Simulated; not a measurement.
Program: an electronic-structure code.

The input (input.yaml):

```yaml
crystal:
  lattice:
    - [-3.646625, -3.646625, 0.0]
    - [3.646625, -3.646625, 0.0]
    - [0.0, 0.0, 6.273321]
  atoms:
    - { symbol: Rb, position: [0.49133969, 0.49103912, 0.00536543] }
    - { symbol: Al, position: [-0.02000602, 0.48123931, 0.49355012] }
    - { symbol: F, position: [-0.04649136, 0.50231074, 0.77404629] }
    - { symbol: F, position: [0.01280784, 0.42781167, 0.21532729] }
    - { symbol: F, position: [0.2087149, 0.7499241, 0.50325523] }
    - { symbol: F, position: [0.25955451, 0.25923616, 0.53664716] }
    - { symbol: Rb, position: [-0.0004736, -0.00077071, -0.14788901] }
    - { symbol: Al, position: [0.48155398, -0.02031742, 0.49356654] }
    - { symbol: F, position: [0.50261838, -0.04678886, 0.77406114] }
    - { symbol: F, position: [0.42820744, 0.01251742, 0.21533844] }
    - { symbol: F, position: [0.75023675, 0.20838742, 0.50325316] }
    - { symbol: F, position: [0.69844275, 0.6981368, 0.46078441] }
    - { symbol: Na, position: [0.99132144, 0.99099314, 0.2721101] }
magnetization:
  spin_polarized: true
basis:
  ecutwfc: 420.0
kpoints:
  mp_grid: { grid: [2, 2, 2] }
hamiltonian:
  xc: pbe
scf:
  occupations: { method: gaussian, width: 0.05 }
  lower_state_search: "off"
  max_iter: 73
neb:
  images: 3
  f_tol: 0.4
  max_iterations: 8
  order_check: false
  final_atoms:
    - { symbol: Na, position: [0.99147566, 0.99135324, -0.27368659] }
    - { symbol: F, position: [0.69801991, 0.69794161, 0.53817569] }
    - { symbol: F, position: [0.75012215, 0.20802564, 0.495341] }
    - { symbol: F, position: [0.50253876, -0.04683075, 0.22503698] }
    - { symbol: F, position: [0.42820568, 0.01227394, 0.78365433] }
    - { symbol: Al, position: [0.48127558, -0.02036689, 0.50553765] }
    - { symbol: Rb, position: [-0.00043815, -0.0005306, 0.14636409] }
    - { symbol: F, position: [0.25891705, 0.25877997, 0.46215439] }
    - { symbol: F, position: [0.20817496, 0.75004081, 0.49534644] }
    - { symbol: F, position: [-0.04670729, 0.50244625, 0.22500385] }
    - { symbol: F, position: [0.01234997, 0.42799952, 0.78366601] }
    - { symbol: Al, position: [-0.02026645, 0.48116218, 0.50551773] }
    - { symbol: Rb, position: [0.49109971, 0.49100729, -0.00574923] }
```

Run as:

```bash
$ dft run input.yaml --threads 1 --pin off --max-ram 3072MiB --backend cpu --events-out ev --progress --plain --runs-dir out
```

Problem. Does this input run?

Solution. The input was rejected before any iteration.

```
Error: 6 input errors — fix all and re-run
  1. invalid value for `neb.final_atoms`: atom 0 is Na but atom 0 of crystal.atoms is Rb — the final endpoint must list the same atoms in the same order
  2. invalid value for `neb.final_atoms`: atom 1 is F but atom 1 of crystal.atoms is Al — the final endpoint must list the same atoms in the same order
  3. invalid value for `neb.final_atoms`: atom 5 is Al but atom 5 of crystal.atoms is F — the final endpoint must list the same atoms in the same order
  4. invalid value for `neb.final_atoms`: atom 7 is F but atom 7 of crystal.atoms is Al — the final endpoint must list the same atoms in the same order
  5. invalid value for `neb.final_atoms`: atom 11 is Al but atom 11 of crystal.atoms is F — the final endpoint must list the same atoms in the same order
  6. invalid value for `neb.final_atoms`: atom 12 is Rb but atom 12 of crystal.atoms is Na — the final endpoint must list the same atoms in the same order
```

Time and hardware: the PBE path search behind this (13 atoms in its input) lasted 0.03 s of wall time on one thread of Arm Neoverse V1. The host was shared, so the time is rough. The program was a development build.
